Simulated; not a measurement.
# Sn: a frozen normal mode, part 2 of 2

The task, for Sn: trace the energy along mode 2.

DFT r2SCAN, scalar-relativistic, plane waves, PAW. Earlier steps stand in the parts before.

**8. At x = 0.350 Å**

Contents of input.yaml:

```yaml
crystal:
  lattice:
    - [-1.8912857998, 1.8912857998, 1.8912857998]
    - [1.8912857998, -1.8912857998, 1.8912857998]
    - [3.7825715996, 3.7825715996, 0.0]
  atoms:
    - { symbol: Sn, position: [0.0654283381, -0.0654283381, 0.0] }
    - { symbol: Sn, position: [0.4345716619, 0.5654283381, 0.5] }
basis:
  ecutwfc: 500
kpoints:
  mp_grid: { grid: [20, 20, 12] }
hamiltonian:
  xc: r2scan
scf:
  occupations: { method: gaussian, width: 0.15 }
output:
  forces: true
  stress: true
  eigenvalues: true
  write_density: true
  write_potential: true
  elf: true
  volumetric_format: npy
```

Launch:

```console
> dft run input.yaml --threads 2 --pin off --max-ram 5120MiB --backend cpu --events-out ev --progress --plain --runs-dir out
```

Standard output:

```text
[... 30 lines left out ...]
SCF 1 converged in 6 iterations: F = -12076.796691 eV  dr2 = 9.77e-8
SCF converged after 6 iterations
Free energy (F): -12076.796691 eV
Harris-Foulkes:  -12076.796691 eV  (|F-HF|=9.45e-8)
Internal energy: -12076.785111 eV  (E = F + TS)
E sigma→0 (E₀):  -12076.790901 eV
Entropy (-TS):   -0.011580 eV (-5.790 meV/atom)
Fermi energy:    10.880052 eV
--- Per-component energies (eV) ---
  E_band       = -178.872723
  E_kinetic    = 371.522307
  E_local      = -1647.777604  (includes V_loc(G=0)·N_el)
  E_nonlocal   = -66.252528
  E_hartree    = 1041.433555
  E_xc         = -749.975834
  E_vxc        = -209.897804  (∫ρ·V_xc dr)
  E_paw        = -8315.493998  (= ΣΔE_a)
  E_vpaw       = -722.843624  (= ΣTr[D̂ρ^β])
  E_aug_tail   = -0.000001  (compensation charges beyond the density's cutoff)
  E_vtau       = 13.521024  (kinetic-family band-sum trace: ∫τ·v_τ [+ j·A + Jᵃ·Aᵃ] dr)
  E_ewald      = -2711.711648
  E_core_change = 1.470640  (= ΣΔE_core)
  E_smearing   = -0.011580  (= −TS)
  E_closure    = -0.000000  (closes the sum)
  Σ components = -12076.796691   (vs F -12076.796691, Δ=0.00e0)
--- Forces (eV/Å), atoms counted from 1 ---
  atom   1  Sn     0.00424084    -0.00424084     0.00000000
  atom   2  Sn    -0.00424084     0.00424084     0.00000000
  max |Σ_I F_I| component: 8.67e-19 eV/Å
--- Stress (GPa, compression-positive) ---
       -0.234759       0.212150       0.000000
        0.212150      -0.234759      -0.000000
        0.000000       0.000000       0.750767
  P = ⅓ Tr σ = 0.0937 GPa (0.937 kbar)
--- Band table (eV; the first three rows and the last of 777) ---
  k-point 0: bands = ["-11.5117", "-11.4802", "-11.4538", "-11.4370", "-11.4241", "-11.3720", "-11.3398", "-11.3385", "-11.2761", "-11.2712", "-0.8576", "4.2372", "6.0968", "15.0897", "16.5898", "17.6556", "18.3365", "19.6137"]
  k-point 1: bands = ["-11.5124", "-11.4813", "-11.4533", "-11.4371", "-11.4202", "-11.3736", "-11.3405", "-11.3365", "-11.2758", "-11.2733", "-0.8172", "3.8454", "6.5676", "15.1293", "16.6172", "17.6289", "18.3326", "19.2148"]
  k-point 2: bands = ["-11.5141", "-11.4846", "-11.4521", "-11.4373", "-11.4095", "-11.3767", "-11.3459", "-11.3285", "-11.2793", "-11.2754", "-0.6959", "3.1320", "7.5178", "15.2468", "16.6840", "17.5385", "18.2243", "18.3134"]
  k-point 776: bands = ["-11.4559", "-11.4559", "-11.4415", "-11.4415", "-11.3874", "-11.3874", "-11.2765", "-11.2765", "-11.2362", "-11.2362", "5.7385", "5.7385", "7.1861", "7.1861", "11.8361", "11.8361", "13.9696", "13.9696"]
```

It took 44 s on 2 threads of Intel Xeon Platinum 8375C at 2.90GHz (Ice Lake), shared host; peak memory 1 GiB.

Axes a, b and c in the maps are those of this run's conventional cell (a, b, c = 3.783, 5.349, 5.349 Å).

Density in a lattice plane of the grid's cell (edges 5.35 and 5.35 Å, at 0.000 of the third edge), which holds Sn.

Values in e/Å³, 12 rows by 12 columns:
```
 4.01  6.32  2.16  0.37  0.15  0.09  0.08  0.08  0.08  0.09  0.20  0.78
 0.65  0.85  0.46  0.21  0.13  0.11  0.09  0.08  0.06  0.07  0.12  0.27
 0.17  0.19  0.17  0.15  0.17  0.19  0.17  0.11  0.07  0.05  0.07  0.11
 0.09  0.11  0.13  0.21  0.46  0.85  0.65  0.27  0.12  0.07  0.06  0.08
 0.08  0.09  0.15  0.37  2.17  6.33  4.02  0.78  0.20  0.09  0.08  0.08
 0.08  0.09  0.16  0.53  4.63 15.30  9.25  1.39  0.25  0.11  0.08  0.08
 0.08  0.09  0.15  0.37  2.17  6.33  4.02  0.78  0.20  0.09  0.08  0.08
 0.09  0.11  0.13  0.21  0.46  0.85  0.65  0.27  0.12  0.07  0.06  0.08
 0.17  0.19  0.17  0.15  0.17  0.19  0.17  0.11  0.07  0.05  0.07  0.11
 0.65  0.85  0.46  0.21  0.13  0.11  0.09  0.08  0.06  0.07  0.12  0.27
 4.01  6.32  2.16  0.37  0.15  0.09  0.08  0.08  0.08  0.09  0.20  0.78
 9.25 15.34  4.64  0.52  0.16  0.09  0.08  0.08  0.08  0.11  0.25  1.39
```
Columns run along the first of these edges and rows up along the second, over one cell in 12 and 12 even steps from the bottom left corner. Atoms in the plane (fractional): Sn at (0.07, 1.00), Sn at (0.43, 0.50).

ELF in the same plane.

Ten even steps from ' ' (0.00) to '@' (0.38):
```
..    ..==##%%%%%%**====----======++##@@@@%%%%==
==--::==##%%%%%%%%**======--------==++%%@@@@%%##
%%####%%%%%%%%%%##**++++====----::::--**%%@@%%%%
%%%%%%%%%%@@@@%%%%########**==--::::::--++%%@@@@
@@@@@@@@@@@@%%@@@@@@@@@@@@%%##++--::..::--++##%%
########%%%%@@@@%%%%%%%%%%@@@@%%++--::::::--==**
==++++**##%%%%%%%%%%####%%%%%%@@%%**--::::----==
======**%%%%%%%%##==----==##%%@@@@%%++==--------
--====**%%%%%%##==..    ..==%%%%@@@@##++======--
--====**%%%%%%##::        --##%%@@@@##++========
--====**%%%%%%##==..    ..==%%%%@@@@##++======--
======**%%%%%%%%##==----==##%%@@@@%%++==--------
==++++**##%%%%%%%%%%####%%%%%%@@%%**--::::----==
########%%%%@@@@%%%%%%%%%%@@@@%%++--::::::--==**
@@@@@@@@@@@@%%@@@@@@@@@@@@%%##++--::..::--++##%%
%%%%%%%%%%@@@@%%%%########**==--::::::--++%%@@@@
%%####%%%%%%%%%%##**++++====----::::--**%%@@%%%%
==--::==##%%%%%%%%**======--------==++%%@@@@%%##
..    ..==##%%%%%%**====----======++##@@@@%%%%==
        ::##%%%%%%**====--========++##@@@@%%##--
```
Columns run along the first of these edges and rows up along the second, over one cell in 24 and 20 even steps from the bottom left corner. Atoms in the plane (fractional): Sn at (0.07, 1.00), Sn at (0.43, 0.50).

Both are smooth fields of the valence electrons: close to the nuclei they are not physical.

**9. x = 0.250 Å**

Contents of input.yaml:

```yaml
crystal:
  lattice:
    - [-1.8912857998, 1.8912857998, 1.8912857998]
    - [1.8912857998, -1.8912857998, 1.8912857998]
    - [3.7825715996, 3.7825715996, 0.0]
  atoms:
    - { symbol: Sn, position: [0.0467345272, -0.0467345272, 0.0] }
    - { symbol: Sn, position: [0.4532654728, 0.5467345272, 0.5] }
basis:
  ecutwfc: 500
kpoints:
  mp_grid: { grid: [20, 20, 12] }
hamiltonian:
  xc: r2scan
scf:
  occupations: { method: gaussian, width: 0.15 }
output:
  forces: true
  stress: true
  eigenvalues: true
```

Launch:

```console
> dft run input.yaml --threads 2 --pin off --max-ram 5120MiB --backend cpu --events-out ev --progress --plain --runs-dir out
```

Standard output:

```text
[... 31 lines left out ...]
SCF 1 converged in 7 iterations: F = -12076.796702 eV  dr2 = 1.53e-8
SCF converged after 7 iterations
Free energy (F): -12076.796702 eV
Harris-Foulkes:  -12076.796702 eV  (|F-HF|=8.21e-9)
Internal energy: -12076.784915 eV  (E = F + TS)
E sigma→0 (E₀):  -12076.790808 eV
Entropy (-TS):   -0.011787 eV (-5.893 meV/atom)
Fermi energy:    10.866833 eV
--- Per-component energies (eV) ---
  E_band       = -178.821423
  E_kinetic    = 371.425574
  E_local      = -1643.742239  (includes V_loc(G=0)·N_el)
  E_nonlocal   = -66.257466
  E_hartree    = 1039.460422
  E_xc         = -749.916775
  E_vxc        = -209.811037  (∫ρ·V_xc dr)
  E_paw        = -8315.506544  (= ΣΔE_a)
  E_vpaw       = -722.865109  (= ΣTr[D̂ρ^β])
  E_aug_tail   = -0.000001  (compensation charges beyond the density's cutoff)
  E_vtau       = 13.513496  (kinetic-family band-sum trace: ∫τ·v_τ [+ j·A + Jᵃ·Aᵃ] dr)
  E_ewald      = -2713.718525
  E_core_change = 1.470640  (= ΣΔE_core)
  E_smearing   = -0.011787  (= −TS)
  E_closure    = -0.000000  (closes the sum)
  Σ components = -12076.796702   (vs F -12076.796702, Δ=0.00e0)
--- Forces (eV/Å), atoms counted from 1 ---
  atom   1  Sn    -0.00331161     0.00331161     0.00000000
  atom   2  Sn     0.00331161    -0.00331161     0.00000000
  max |Σ_I F_I| component: 1.30e-18 eV/Å
--- Stress (GPa, compression-positive) ---
       -0.361850       0.019442       0.000000
        0.019442      -0.361850       0.000000
       -0.000000       0.000000       0.260614
  P = ⅓ Tr σ = -0.1544 GPa (-1.544 kbar)
--- Band table (eV; the first three rows and the last of 777) ---
  k-point 0: bands = ["-11.5164", "-11.4768", "-11.4536", "-11.4489", "-11.4461", "-11.3491", "-11.3374", "-11.3316", "-11.2985", "-11.2509", "-0.8420", "4.2263", "6.1208", "14.8677", "16.6413", "18.1573", "18.6105", "19.4903"]
  k-point 1: bands = ["-11.5167", "-11.4778", "-11.4530", "-11.4485", "-11.4419", "-11.3531", "-11.3340", "-11.3328", "-11.2974", "-11.2539", "-0.8017", "3.8414", "6.5845", "14.9118", "16.6723", "18.1126", "18.6037", "19.1021"]
  k-point 2: bands = ["-11.5169", "-11.4808", "-11.4513", "-11.4475", "-11.4300", "-11.3593", "-11.3399", "-11.3248", "-11.2951", "-11.2629", "-0.6806", "3.1345", "7.5275", "15.0433", "16.7558", "17.9600", "18.1216", "18.5725"]
  k-point 776: bands = ["-11.4454", "-11.4454", "-11.4348", "-11.4348", "-11.3883", "-11.3883", "-11.2939", "-11.2939", "-11.2372", "-11.2372", "5.6353", "5.6353", "7.3749", "7.3749", "11.8341", "11.8341", "13.8149", "13.8149"]
```

Run time: 43 s. Hardware: 2 threads of Intel Xeon Platinum 8375C at 2.90GHz (Ice Lake), shared host; peak memory 1.1 GiB.

**10. Point x = 0.150 Å**

input.yaml, as its differences from that of step 9:

```diff
@@ -6,4 +6,4 @@
   atoms:
-    - { symbol: Sn, position: [0.0467345272, -0.0467345272, 0.0] }
-    - { symbol: Sn, position: [0.4532654728, 0.5467345272, 0.5] }
+    - { symbol: Sn, position: [0.0280407163, -0.0280407163, 0.0] }
+    - { symbol: Sn, position: [0.4719592837, 0.5280407163, 0.5] }
 basis:
```

Launch:

```console
> dft run input.yaml --threads 2 --pin off --max-ram 5120MiB --backend cpu --events-out ev --progress --plain --runs-dir out
```

Standard output:

```text
Warning: RAYON_NUM_THREADS=2 ignored (pool sized by the plan → 2); use --threads N
[... 9 set-up lines as earlier in the session ...]
Crystal: 2 atoms, lattice volume = 54.120 Å³
Basis set: ecut = 500 eV, 1361 PW (Γ), exchange–correlation on 96×96×160 points (64 copies of the dense FFT grid, shifted against one another)
Bands: 18, of which v1, the nominal top of the filled ones, is band 14 counted from 1 (13 counted from 0)
[... 2 set-up lines as earlier in the session ...]
k-points: 777 of 4800
[... 7 set-up lines as earlier in the session ...]
SCF iter   1: F=—  HF=-12076.780513 eV  |F-HF|=—  |Δ(HF+E_count)|=         —  Δρ=5.14e-3  dr2=5.97e-3  dr2_τ=5.01e-4  ethr=1.77e-3  ⟨swp⟩=5.3  Hψ=67683  notcnv=0
preconditioner: auto → Kerker (q_TF=auto, 2.445 Å⁻¹)  [metal: Δε(μ)=0.005 eV  Ē_g=20.813 eV  σ=0.150 eV  W_gap=0.02  n_scr=18 (ndim 8)  ℏωp=26.7 eV  f_vac=0.000  D(μ)=1.08/eV (n_scr^D=2)]
SCF iter   2: F=—  HF=-12076.794276 eV  |F-HF|=—  |Δ(HF+E_count)|=   1.38e-2  Δρ=2.31e-3  dr2=1.20e-3  dr2_τ=4.54e-5  ethr=2.13e-5  ⟨swp⟩=2.1  Hψ=28936  notcnv=0  defer=14
SCF iter   3: F=—  HF=-12076.795163 eV  |F-HF|=—  |Δ(HF+E_count)|=   8.87e-4  Δρ=7.60e-4  dr2=1.61e-4  dr2_τ=6.11e-6  ethr=4.28e-6  ⟨swp⟩=2.0  Hψ=16947  notcnv=0  defer=14
SCF iter   4: F=—  HF=-12076.795310 eV  |F-HF|=—  |Δ(HF+E_count)|=   1.47e-4  Δρ=1.54e-4  dr2=1.34e-5  dr2_τ=6.63e-8  ethr=5.74e-7  ⟨swp⟩=2.1  Hψ=24790  notcnv=0  defer=14
SCF iter   5: F=—  HF=-12076.795333 eV  |F-HF|=—  |Δ(HF+E_count)|=   2.32e-5  Δρ=5.14e-5  dr2=1.66e-6  dr2_τ=2.37e-8  ethr=4.78e-8  ⟨swp⟩=2.0  Hψ=17021  notcnv=0  defer=14
SCF iter   6: F=—  HF=-12076.795337 eV  |F-HF|=—  |Δ(HF+E_count)|=   3.23e-6  Δρ=1.49e-5  dr2=1.00e-7  dr2_τ=4.15e-9  ethr=5.95e-9  ⟨swp⟩=2.1  Hψ=24416  notcnv=0  defer=14
SCF iter   7: F=-12076.795337 eV  HF=-12076.795337 eV  |F-HF|=4.94e-9  |Δ(HF+E_count)|=   2.32e-7  Δρ=3.78e-6  dr2=7.49e-9  dr2_τ=7.45e-11  ethr=3.57e-10  ⟨swp⟩=6.5  Hψ=58065  notcnv=0
SCF 1 converged in 7 iterations: F = -12076.795337 eV  dr2 = 7.49e-9
SCF converged after 7 iterations
Free energy (F): -12076.795337 eV
Harris-Foulkes:  -12076.795337 eV  (|F-HF|=4.94e-9)
Internal energy: -12076.783108 eV  (E = F + TS)
E sigma→0 (E₀):  -12076.789223 eV
Entropy (-TS):   -0.012228 eV (-6.114 meV/atom)
Fermi energy:    10.858271 eV
--- Per-component energies (eV) ---
  E_band       = -178.797546
  E_kinetic    = 371.390478
  E_local      = -1641.502264  (includes V_loc(G=0)·N_el)
  E_nonlocal   = -66.253893
  E_hartree    = 1038.363710
  E_xc         = -749.878534
  E_vxc        = -209.739631  (∫ρ·V_xc dr)
  E_paw        = -8315.535578  (= ΣΔE_a)
  E_vpaw       = -722.914942  (= ΣTr[D̂ρ^β])
  E_aug_tail   = -0.000001  (compensation charges beyond the density's cutoff)
  E_vtau       = 13.498591  (kinetic-family band-sum trace: ∫τ·v_τ [+ j·A + Jᵃ·Aᵃ] dr)
  E_ewald      = -2714.837666
  E_core_change = 1.470640  (= ΣΔE_core)
  E_smearing   = -0.012228  (= −TS)
  E_closure    = 0.000000  (closes the sum)
  Σ components = -12076.795337   (vs F -12076.795337, Δ=0.00e0)
--- Forces (eV/Å), atoms counted from 1 ---
  atom   1  Sn    -0.00503348     0.00503348     0.00000000
  atom   2  Sn     0.00503348    -0.00503348     0.00000000
  max |Σ_I F_I| component: 8.67e-19 eV/Å
--- Stress (GPa, compression-positive) ---
       -0.370689      -0.037271       0.000000
       -0.037271      -0.370689       0.000000
        0.000000       0.000000      -0.083220
  P = ⅓ Tr σ = -0.2749 GPa (-2.749 kbar)
--- Band table (eV; the first three rows and the last of 777) ---
  k-point 0: bands = ["-11.5201", "-11.4740", "-11.4627", "-11.4623", "-11.4542", "-11.3332", "-11.3316", "-11.3248", "-11.3170", "-11.2366", "-0.8301", "4.2175", "6.1390", "14.7149", "16.6940", "18.6622", "18.8970", "19.4005"]
  k-point 1: bands = ["-11.5198", "-11.4749", "-11.4618", "-11.4580", "-11.4535", "-11.3386", "-11.3278", "-11.3266", "-11.3150", "-11.2404", "-0.7898", "3.8379", "6.5974", "14.7621", "16.7275", "18.5937", "18.8859", "19.0202"]
  k-point 2: bands = ["-11.5185", "-11.4776", "-11.4594", "-11.4514", "-11.4460", "-11.3446", "-11.3335", "-11.3215", "-11.3121", "-11.2516", "-0.6689", "3.1360", "7.5349", "14.9030", "16.8233", "18.0464", "18.3540", "18.8354"]
  k-point 776: bands = ["-11.4454", "-11.4454", "-11.4219", "-11.4219", "-11.3888", "-11.3888", "-11.3084", "-11.3084", "-11.2386", "-11.2386", "5.5551", "5.5551", "7.5206", "7.5206", "11.8323", "11.8323", "13.7059", "13.7059"]
```

Run time: 38 s. Hardware: 2 threads of Intel Xeon Platinum 8375C at 2.90GHz (Ice Lake), shared host; peak memory 1.1 GiB.

**11. Point x = 0.050 Å**

input.yaml, as its differences from that of step 10:

```diff
@@ -6,4 +6,4 @@
   atoms:
-    - { symbol: Sn, position: [0.0280407163, -0.0280407163, 0.0] }
-    - { symbol: Sn, position: [0.4719592837, 0.5280407163, 0.5] }
+    - { symbol: Sn, position: [0.0093469054, -0.0093469054, 0.0] }
+    - { symbol: Sn, position: [0.4906530946, 0.5093469054, 0.5] }
 basis:
```

Launch:

```console
> dft run input.yaml --threads 2 --pin off --max-ram 5120MiB --backend cpu --events-out ev --progress --plain --runs-dir out
```

Standard output:

```text
[... 30 lines left out ...]
SCF 1 converged in 6 iterations: F = -12076.794384 eV  dr2 = 8.99e-8
SCF converged after 6 iterations
Free energy (F): -12076.794384 eV
Harris-Foulkes:  -12076.794384 eV  (|F-HF|=1.66e-7)
Internal energy: -12076.782023 eV  (E = F + TS)
E sigma→0 (E₀):  -12076.788203 eV
Entropy (-TS):   -0.012362 eV (-6.181 meV/atom)
Fermi energy:    10.857321 eV
--- Per-component energies (eV) ---
  E_band       = -178.782117
  E_kinetic    = 371.386889
  E_local      = -1640.551383  (includes V_loc(G=0)·N_el)
  E_nonlocal   = -66.249092
  E_hartree    = 1037.901887
  E_xc         = -749.862590
  E_vxc        = -209.696943  (∫ρ·V_xc dr)
  E_paw        = -8315.555270  (= ΣΔE_a)
  E_vpaw       = -722.950626  (= ΣTr[D̂ρ^β])
  E_aug_tail   = -0.000001  (compensation charges beyond the density's cutoff)
  E_vtau       = 13.484489  (kinetic-family band-sum trace: ∫τ·v_τ [+ j·A + Jᵃ·Aᵃ] dr)
  E_ewald      = -2715.323103
  E_core_change = 1.470640  (= ΣΔE_core)
  E_smearing   = -0.012362  (= −TS)
  E_closure    = -0.000000  (closes the sum)
  Σ components = -12076.794384   (vs F -12076.794384, Δ=0.00e0)
--- Forces (eV/Å), atoms counted from 1 ---
  atom   1  Sn    -0.00149694     0.00149694     0.00000000
  atom   2  Sn     0.00149694    -0.00149694     0.00000000
  max |Σ_I F_I| component: 2.17e-19 eV/Å
--- Stress (GPa, compression-positive) ---
       -0.334023      -0.057939       0.000000
       -0.057939      -0.334023       0.000000
        0.000000       0.000000      -0.271509
  P = ⅓ Tr σ = -0.3132 GPa (-3.132 kbar)
--- Band table (eV; the first three rows and the last of 777) ---
  k-point 0: bands = ["-11.5218", "-11.4719", "-11.4712", "-11.4708", "-11.4549", "-11.3298", "-11.3274", "-11.3222", "-11.3206", "-11.2292", "-0.8225", "4.2122", "6.1505", "14.6364", "16.7280", "19.1598", "19.2122", "19.3510"]
  k-point 1: bands = ["-11.5210", "-11.4728", "-11.4700", "-11.4667", "-11.4540", "-11.3311", "-11.3277", "-11.3218", "-11.3212", "-11.2334", "-0.7823", "3.8357", "6.6056", "14.6852", "16.7628", "18.9750", "19.0422", "19.1879"]
  k-point 2: bands = ["-11.5186", "-11.4753", "-11.4665", "-11.4548", "-11.4517", "-11.3343", "-11.3291", "-11.3223", "-11.3212", "-11.2457", "-0.6615", "3.1369", "7.5399", "14.8308", "16.8657", "18.0046", "18.6501", "19.0837"]
  k-point 776: bands = ["-11.4450", "-11.4450", "-11.4142", "-11.4142", "-11.3888", "-11.3888", "-11.3174", "-11.3174", "-11.2392", "-11.2392", "5.5114", "5.5114", "7.6007", "7.6007", "11.8308", "11.8308", "13.6505", "13.6505"]
```

Wall time 39 s (2 threads of Intel Xeon Platinum 8375C at 2.90GHz (Ice Lake), shared host); peak memory 1.1 GiB.

**12. All points together**

All points in order; energies are free energies above the reference cell:

| x (Å) | ΔE (meV/cell) | force along the mode (eV/Å) | pressure (GPa) |
| --- | --- | --- | --- |
| -0.400 | -1.4 | 0.032 | 0.3 |
| -0.200 | -1.8 | -0.014 | -0.2 |
| 0.000 | 0.0 | 0.000 | -0.3 |
| 0.050 | -0.1 | 0.004 | -0.3 |
| 0.100 | -0.4 | 0.010 | -0.3 |
| 0.150 | -1.1 | 0.014 | -0.3 |
| 0.250 | -2.4 | 0.009 | -0.2 |
| 0.300 | -2.7 | 0.000 | 0.0 |
| 0.350 | -2.4 | -0.012 | 0.1 |

Not run, since symmetry makes them alike: 0.400 repeats -0.400, -0.300 repeats 0.300, 0.200 repeats -0.200, -0.100 repeats 0.100. Energy, pressure and gap are the same there.

**13. Outcome**

What follows sums up all 2 parts.

```
                                          quantity     value
                   harmonic wavenumber of the mode   9i cm⁻¹
the same from the force at an amplitude of 0.050 Å  10i cm⁻¹
```

In words: The force at the smallest amplitude gives 10i cm⁻¹ against 9i cm⁻¹ from the phonon run, so the curve is close to a parabola there. The energy drops below the reference, by 2.7 meV/cell at x = 0.300.
